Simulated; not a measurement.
# ZrIr3: LAPW beside PAW

The same cell of ZrIr3 is computed with full-potential LAPW, frozen-core PAW and datasets made for this crystal, to set the results side by side.

Method: DFT PBE, scalar-relativistic.

## Step 1: The system as given

It takes space group Pm-3m (No. 221, cubic). Conventional cell: a = 3.940 Å, b = 3.940 Å, c = 3.940 Å, α = 90.00°, β = 90.00°, γ = 90.00°. Zr (site symmetry m-3m) is surrounded by 12 Ir at 2.79 Å. Around Ir (site symmetry 4/mmm) lie 4 Zr at 2.79 Å and 8 Ir at 2.79 Å.

Structure file:

```cif
data_structure
_symmetry_space_group_name_H-M 'Pm-3m'
_symmetry_Int_Tables_number 221
_cell_length_a 3.9400
_cell_length_b 3.9400
_cell_length_c 3.9400
_cell_angle_alpha 90.000
_cell_angle_beta 90.000
_cell_angle_gamma 90.000
_cell_volume 61.16
loop_
_atom_site_label
_atom_site_type_symbol
_atom_site_symmetry_multiplicity
_atom_site_Wyckoff_symbol
_atom_site_fract_x
_atom_site_fract_y
_atom_site_fract_z
_atom_site_occupancy
Zr1 Zr 1 a 0.00000 0.00000 0.00000 1
Ir1 Ir 3 c 0.00000 0.50000 0.50000 1
```

The file gives the conventional cell by its symmetry; the runs use the cell typed in the input.

The geometry is a database entry used as it stands. It may stem from high pressure or temperature, or be incomplete, so it serves as a test cell.

Atoms are numbered in the order of the input: Zr1, Ir2, Ir3, Ir4.

## Step 2: Full-potential LAPW

The input, input.yaml:

```yaml
crystal:
  lattice:
    - [3.94, 0.0, 0.0]
    - [0.0, 3.94, 0.0]
    - [0.0, 0.0, 3.94]
  atoms:
    - { symbol: Zr, position: [0.0, 0.0, 0.0] }
    - { symbol: Ir, position: [0.0, 0.5, 0.5] }
    - { symbol: Ir, position: [0.5, 0.0, 0.5] }
    - { symbol: Ir, position: [0.5, 0.5, 0.0] }
kpoints:
  mp_grid: { grid: [8, 8, 8] }
  band_path:
    path:
      - [0.0, 0.0, 0.0]
      - [0.0, 0.5, 0.0]
      - [0.5, 0.5, 0.0]
      - [0.0, 0.0, 0.0]
      - [0.5, 0.5, 0.5]
      - [0.0, 0.5, 0.0]
      - [0.5, 0.5, 0.5]
      - [0.5, 0.5, 0.0]
    npoints: 8
scf:
  occupations: { method: fermi_dirac, width: 0.08 }
hamiltonian:
  xc: pbe
  pseudopotentials: { kind: all_electron, lapw: { basis_error: 0.0005 } }
output:
  forces: true
  stress: true
  eigenvalues: true
  fatbands: true
  populations: true
  dos: { projected: true, de: 0.2, e_range: [-14, 8] }
```

Standard output:

```text
Zr: projections on atomic orbitals take those of the free atom 1s2 2s2 2p6 3s2 3p6 3d10 4s2 4p6 4d2 5s2, of charge +0.00 (hamiltonian.pseudopotentials.projection_atoms)
Ir: projections on atomic orbitals take those of the free atom 1s2 2s2 2p6 3s2 3p6 3d10 4s2 4p6 4d10 4f14 5s2 5p6 5d7 6s2, of charge +0.00 (hamiltonian.pseudopotentials.projection_atoms)
LAPW: plane waves up to 8.663 Å⁻¹, error target 5.0e-4 eV per atom; small_component_spin mean_spin; Zr in spheres of 1.393 Å, 28 of its electrons in bands, Dirac shells []; Ir in spheres of 1.393 Å, 41 of its electrons in bands, Dirac shells []
Engine: dft
Pseudopotentials: kind: all_electron
Pseudopotential: Zr, LAPW, valence charge 28, Koelling and Harmon's equation, gaussian nucleus
Pseudopotential: Ir, LAPW, valence charge 41, Koelling and Harmon's equation, gaussian nucleus
Functional definition: PBE
  parameter kappa = 0.804
  parameter beta = 0.06672455060314922
  exchange = pbe_x(kappa = kappa, mu = beta*pi^2/3)
  correlation = pbe_c(beta = beta)
Crystal: 4 atoms, lattice volume = 61.163 Å³
Basis set: ecut = 285.91843775745303 eV, 691 PW (Γ), exchange–correlation at level 2
Bands: 91, of which v1, the nominal top of the filled ones, is band 76 counted from 1 (75 counted from 0)
Symmetry: 48 space group operations
Space group: Pm-3m (ITA 221), of the structure as read, at distance tolerance 3.9e-5 Å
k-points: 35 of 512
Non-local potential: Zr, projectors of the file, none
Non-local potential: Ir, projectors of the file, none
Initial density: superposition of atomic densities (chi_scale 0.1, normalization cell, long waves kept (reshape's long-wave potential 0.00 eV rms))
Initial wavefunctions: plane waves of lowest kinetic energy (no species holds an atomic orbital)
Functional: x = pbe(κ = 0.804, μ = 0.2195149727645171), c = pbe(β = 0.06672455060314922)
iter 1 solved again at ethr=1.79e-4 eV; its pass at ethr=1.00e-1 eV (dr2=2.70e-1 eV) is discarded
SCF iter   1: F=—  HF=-1553008.386216 eV  |F-HF|=—  |Δ(HF+E_count)|=         —  Δρ=2.25e-2  dr2=2.70e-1  ethr=1.79e-4  ⟨swp⟩=3.0  Hψ=19816  notcnv=0
preconditioner: auto → Kerker (q_TF=auto, 3.172 Å⁻¹)  [metal: Δε(μ)=0.015 eV  Ē_g=14.799 eV  σ=0.080 eV  W_gap=0.05  n_scr=26 (ndim 8)  ℏωp=28.9 eV  f_vac=0.000  D(μ)=2.95/eV (n_scr^D=26)]
SCF iter   2: F=—  HF=-1553008.083415 eV  |F-HF|=—  |Δ(HF+E_count)|=   3.03e-1  Δρ=1.56e-2  dr2=2.15e-1  ethr=1.79e-4  ⟨swp⟩=2.1  Hψ=9663  notcnv=0
SCF iter   3: F=—  HF=-1553007.997962 eV  |F-HF|=—  |Δ(HF+E_count)|=   8.55e-2  Δρ=8.78e-3  dr2=5.17e-2  ethr=1.43e-4  ⟨swp⟩=2.0  Hψ=9393  notcnv=0
SCF iter   4: F=—  HF=-1553007.989489 eV  |F-HF|=—  |Δ(HF+E_count)|=         —  Δρ=6.01e-3  dr2=2.66e-2  ethr=3.42e-5  ⟨swp⟩=2.0  Hψ=9398  notcnv=0
the basis was enlarged: its passes take 2.2 MiB over the memory plan, 1 of 1 planned eigensolver slots
SCF iter   5: F=—  HF=-1553007.984239 eV  |F-HF|=—  |Δ(HF+E_count)|=   5.25e-3  Δρ=2.43e-3  dr2=5.21e-3  ethr=1.76e-5  ⟨swp⟩=2.0  Hψ=9068  notcnv=0
SCF iter   6: F=—  HF=-1553007.983769 eV  |F-HF|=—  |Δ(HF+E_count)|=   4.70e-4  Δρ=7.35e-4  dr2=5.58e-4  ethr=3.45e-6  ⟨swp⟩=2.1  Hψ=9411  notcnv=0
SCF iter   7: F=—  HF=-1553007.983573 eV  |F-HF|=—  |Δ(HF+E_count)|=   1.96e-4  Δρ=3.96e-4  dr2=1.47e-4  ethr=3.70e-7  ⟨swp⟩=2.0  Hψ=9408  notcnv=0
SCF iter   8: F=—  HF=-1553007.983563 eV  |F-HF|=—  |Δ(HF+E_count)|=   1.04e-5  Δρ=1.68e-4  dr2=3.16e-5  ethr=9.76e-8  ⟨swp⟩=2.0  Hψ=9408  notcnv=0
SCF iter   9: F=—  HF=-1553007.983561 eV  |F-HF|=—  |Δ(HF+E_count)|=   1.27e-6  Δρ=5.25e-5  dr2=4.61e-6  ethr=2.09e-8  ⟨swp⟩=2.0  Hψ=9409  notcnv=0
iter 10 solved again at ethr=1.74e-10 eV; its pass at ethr=3.05e-9 eV (dr2=2.62e-7 eV) is discarded
SCF iter  10: F=—  HF=-1553007.983561 eV  |F-HF|=—  |Δ(HF+E_count)|=   8.09e-7  Δρ=2.03e-5  dr2=2.62e-7  ethr=1.74e-10  ⟨swp⟩=2.0  Hψ=15915  notcnv=0
SCF iter  11: F=—  HF=-1553007.983561 eV  |F-HF|=—  |Δ(HF+E_count)|=   3.21e-8  Δρ=8.79e-6  dr2=1.18e-7  ethr=1.73e-10  ⟨swp⟩=2.0  Hψ=9409  notcnv=0
SCF iter  12: F=-1553007.983560 eV  HF=-1553007.983560 eV  |F-HF|=6.52e-9  |Δ(HF+E_count)|=   5.52e-8  Δρ=3.65e-6  dr2=6.07e-9  ethr=7.80e-11  ⟨swp⟩=2.0  Hψ=9408  notcnv=0
SCF 1 converged in 12 iterations: F = -1553007.983560 eV  dr2 = 6.07e-9
NSCF: frozen V_eff on 57 k-points
SCF converged after 12 iterations
Free energy (F): -1553007.983560 eV
Harris-Foulkes:  -1553007.983560 eV  (|F-HF|=6.52e-9)
Internal energy: -1553007.925304 eV  (E = F + TS)
E sigma→0 (E₀):  -1553007.954432 eV
Entropy (-TS):   -0.058256 eV (-14.564 meV/atom)
Fermi energy:    27.636953 eV
--- Per-component energies (eV) ---
  E_band       = -12059.409711
  E_kinetic    = 1747638.737875
  E_xc         = -31540.314808
  E_electrostatic = -3269106.348371  (all electrons and nuclei)
  E_smearing   = -0.058256  (= −TS)
  E_closure    = 0.000000  (closes the sum)
  E_atoms      = -1552970.041171  (free atoms, spherical and without spin; not in F)
  Σ components = -1553007.983560   (vs F -1553007.983560, Δ=0.00e0)
  Basis errors (estimates in eV, not in F): energy 9.4e-5 per atom: plane waves 7.7e-5 (3.9e-5 summed), levels above the bands 2.8e-75, relativity 3.4e-8, radial functions 1.6e-5, core shells 7.8e-7; eigenvalues (radial functions only) 7.5e-7; not estimated: angular momenta, meshes, grids; target (lapw.basis_error) 5.0e-4; muffin-tin radii Zr 1.393 Å, Ir 1.393 Å
--- Forces (eV/Å), atoms counted from 1 ---
  atom   1  Zr     0.00000000     0.00000000     0.00000000
  atom   2  Ir     0.00000000     0.00000000     0.00000000
  atom   3  Ir     0.00000000    -0.00000000     0.00000000
  atom   4  Ir    -0.00000000    -0.00000000    -0.00000000
  max |Σ_I F_I| component: 9.43e-30 eV/Å
--- Stress (GPa, compression-positive) ---
        8.075329       0.000000       0.000000
        0.000000       8.075329       0.000000
        0.000000       0.000000       8.075329
  P = ⅓ Tr σ = 8.0753 GPa (80.753 kbar)
--- Band table (eV; the first three rows and the last of 35) ---
  k-point 0: bands = ["-283.2620", "-283.2620", "-283.2620", "-257.0150", "-257.0150", "-257.0150", "-257.0150", "-257.0150", "-257.0150", "-257.0041", "-257.0041", "-257.0041", "-256.9597", "-256.9597", "-256.9597", "-256.9402", "-256.9402", "-256.9402", "-140.4243", "-140.4243", "-140.4192", "-140.4192", "-140.4192", "-64.3075", "-64.2614", "-64.2614", "-28.7094", "-28.7094", "-28.7094", "-28.6810", "-28.6770", "-28.6770", "-28.6610", "-28.6610", "-28.6610", "-28.6594", "-28.6594", "-28.6594", "-28.6343", "-28.6343", "-28.6343", "-28.6332", "-28.6332", "-28.6332", "-28.6269", "-28.6269", "-28.6269", "-21.3867", "-21.3867", "-21.3867", "-21.1167", "-21.1167", "-21.1167", "-20.9797", "-20.9797", "-20.9797", "-20.5097", "1.3841", "1.3841", "1.3841", "18.5427", "21.2993", "21.2993", "21.5105", "21.9061", "21.9061", "21.9061", "25.3249", "25.3249", "25.3249", "27.5897", "27.5897", "28.9150", "29.4977", "29.4977", "29.4977", "30.6544", "30.6544", "30.6544", "31.9869", "31.9869", "33.6010", "33.6010", "33.6010", "38.5859", "38.5859", "38.5859", "39.0083", "39.0083", "41.1703", "41.2190"]
  k-point 1: bands = ["-283.2620", "-283.2620", "-283.2620", "-257.0150", "-257.0150", "-257.0150", "-257.0150", "-257.0150", "-257.0150", "-257.0041", "-257.0041", "-257.0041", "-256.9597", "-256.9597", "-256.9597", "-256.9402", "-256.9402", "-256.9402", "-140.4243", "-140.4243", "-140.4192", "-140.4192", "-140.4192", "-64.3060", "-64.2630", "-64.2614", "-28.7094", "-28.7094", "-28.7094", "-28.6808", "-28.6771", "-28.6770", "-28.6610", "-28.6610", "-28.6610", "-28.6595", "-28.6595", "-28.6594", "-28.6343", "-28.6343", "-28.6343", "-28.6333", "-28.6333", "-28.6332", "-28.6270", "-28.6269", "-28.6269", "-21.3779", "-21.3779", "-21.3777", "-21.1193", "-21.1193", "-21.1175", "-21.0062", "-20.9860", "-20.9860", "-20.4923", "1.3626", "1.3802", "1.3802", "18.7687", "21.4304", "21.4834", "21.6552", "21.9953", "22.0622", "22.0622", "25.1653", "25.4308", "25.4308", "27.3904", "27.6149", "28.4703", "28.4703", "28.6840", "29.4985", "29.5712", "31.0515", "31.0515", "31.8223", "32.0713", "33.5692", "33.8267", "33.8267", "37.0966", "38.9724", "38.9724", "39.5934", "40.6963", "40.9442", "41.4746"]
  k-point 2: bands = ["-283.2620", "-283.2620", "-283.2620", "-257.0150", "-257.0150", "-257.0150", "-257.0150", "-257.0150", "-257.0150", "-257.0041", "-257.0041", "-257.0041", "-256.9597", "-256.9597", "-256.9597", "-256.9402", "-256.9402", "-256.9402", "-140.4243", "-140.4243", "-140.4192", "-140.4192", "-140.4192", "-64.3016", "-64.2673", "-64.2614", "-28.7093", "-28.7093", "-28.7093", "-28.6805", "-28.6775", "-28.6770", "-28.6610", "-28.6608", "-28.6608", "-28.6597", "-28.6597", "-28.6595", "-28.6343", "-28.6342", "-28.6342", "-28.6334", "-28.6334", "-28.6333", "-28.6270", "-28.6270", "-28.6270", "-21.3545", "-21.3545", "-21.3510", "-21.1280", "-21.1280", "-21.1194", "-21.0704", "-21.0013", "-21.0013", "-20.4552", "1.3110", "1.3707", "1.3707", "19.4108", "21.7355", "22.0013", "22.0616", "22.2507", "22.5223", "22.5223", "24.7451", "25.6961", "25.6961", "26.8470", "27.0485", "27.0485", "27.5968", "27.7552", "28.0842", "29.5003", "30.5481", "30.5481", "31.4316", "31.6190", "33.5028", "34.9905", "34.9905", "36.0075", "39.3182", "39.3182", "39.7482", "41.1696", "42.1652", "42.5365"]
  k-point 34: bands = ["-283.2620", "-283.2620", "-283.2620", "-257.0150", "-257.0150", "-257.0150", "-257.0150", "-257.0150", "-257.0150", "-257.0041", "-257.0041", "-257.0041", "-256.9597", "-256.9597", "-256.9597", "-256.9402", "-256.9402", "-256.9402", "-140.4243", "-140.4243", "-140.4192", "-140.4192", "-140.4192", "-64.2767", "-64.2767", "-64.2767", "-28.7116", "-28.7116", "-28.7046", "-28.6785", "-28.6785", "-28.6785", "-28.6621", "-28.6621", "-28.6621", "-28.6583", "-28.6583", "-28.6583", "-28.6354", "-28.6354", "-28.6354", "-28.6321", "-28.6321", "-28.6321", "-28.6294", "-28.6258", "-28.6258", "-21.5319", "-21.3321", "-21.3321", "-21.3321", "-21.0152", "-21.0152", "-20.9758", "-20.9758", "-20.9758", "-20.5000", "1.3306", "1.3306", "1.3306", "21.0139", "21.0139", "21.0139", "22.1004", "24.5215", "24.5215", "24.5215", "25.2619", "25.2619", "25.2619", "25.8930", "25.8930", "27.4541", "28.7335", "28.7335", "28.7335", "28.9660", "28.9660", "28.9660", "31.3133", "31.3133", "31.3133", "32.6419", "32.6419", "36.9858", "36.9858", "36.9858", "39.9667", "40.7881", "40.7881", "40.7881"]
--- Löwdin populations: 4 sites ---
  site symbol       q [e]
     0     Zr     40.0434
     1     Ir     76.7997
     2     Ir     76.7997
     3     Ir     76.7997
  spilling = 0.002057 (of n_electrons = 271.000000)
```

It took 2.2 min on 1 thread, shared host.

Result: pressure 8.08 GPa; no gap.

At the corners of the path (eV, zero at the Fermi level):

| point | band 72 | band 73 | band 74 | band 75 | band 76 | band 77 | band 78 |
| --- | --- | --- | --- | --- | --- | --- | --- |
| Γ | -0.05 | 1.28 | 1.86 | 1.86 | 1.86 | 3.02 | 3.02 |
| X | -1.71 | -1.24 | -1.10 | -1.10 | 0.31 | 1.65 | 1.65 |
| M | -1.73 | -1.65 | -1.61 | -1.61 | -0.80 | -0.69 | 2.46 |
| Γ | -0.05 | 1.28 | 1.86 | 1.86 | 1.86 | 3.02 | 3.02 |
| R | -1.74 | -0.18 | 1.10 | 1.10 | 1.10 | 1.33 | 1.33 |
| X | -1.71 | -1.24 | -1.10 | -1.10 | 0.31 | 1.65 | 1.65 |
| R | -1.74 | -0.18 | 1.10 | 1.10 | 1.10 | 1.33 | 1.33 |
| M | -1.73 | -1.65 | -1.61 | -1.61 | -0.80 | -0.69 | 2.46 |

States per cell, counted by energy window (eV from the Fermi level, on a grid of 0.20 eV):

| from | to | total | Ir 5d | Zr 4d | Ir 6s |
| --- | --- | --- | --- | --- | --- |
| -10 | -9 | 0.00 | 0.00 | 0.00 | 0.00 |
| -9 | -8 | 0.14 | 0.01 | 0.00 | 0.09 |
| -8 | -7 | 0.40 | 0.03 | 0.01 | 0.26 |
| -7 | -6 | 1.37 | 0.45 | 0.13 | 0.68 |
| -6 | -5 | 3.91 | 2.47 | 0.57 | 0.66 |
| -5 | -4 | 4.78 | 3.96 | 0.42 | 0.19 |
| -4 | -3 | 4.52 | 3.84 | 0.39 | 0.14 |
| -3 | -2 | 5.45 | 4.48 | 0.48 | 0.29 |
| -2 | -1 | 5.91 | 4.85 | 0.63 | 0.19 |
| -1 | 0 | 4.35 | 3.36 | 0.49 | 0.13 |
| 0 | 1 | 1.85 | 1.44 | 0.17 | 0.06 |
| 1 | 2 | 1.32 | 1.16 | 0.08 | 0.02 |
| 2 | 3 | 3.55 | 1.20 | 1.89 | 0.22 |
| 3 | 4 | 4.29 | 1.56 | 2.07 | 0.44 |
| 4 | 5 | 1.49 | 0.30 | 0.86 | 0.13 |

[end of part 1 of 2]
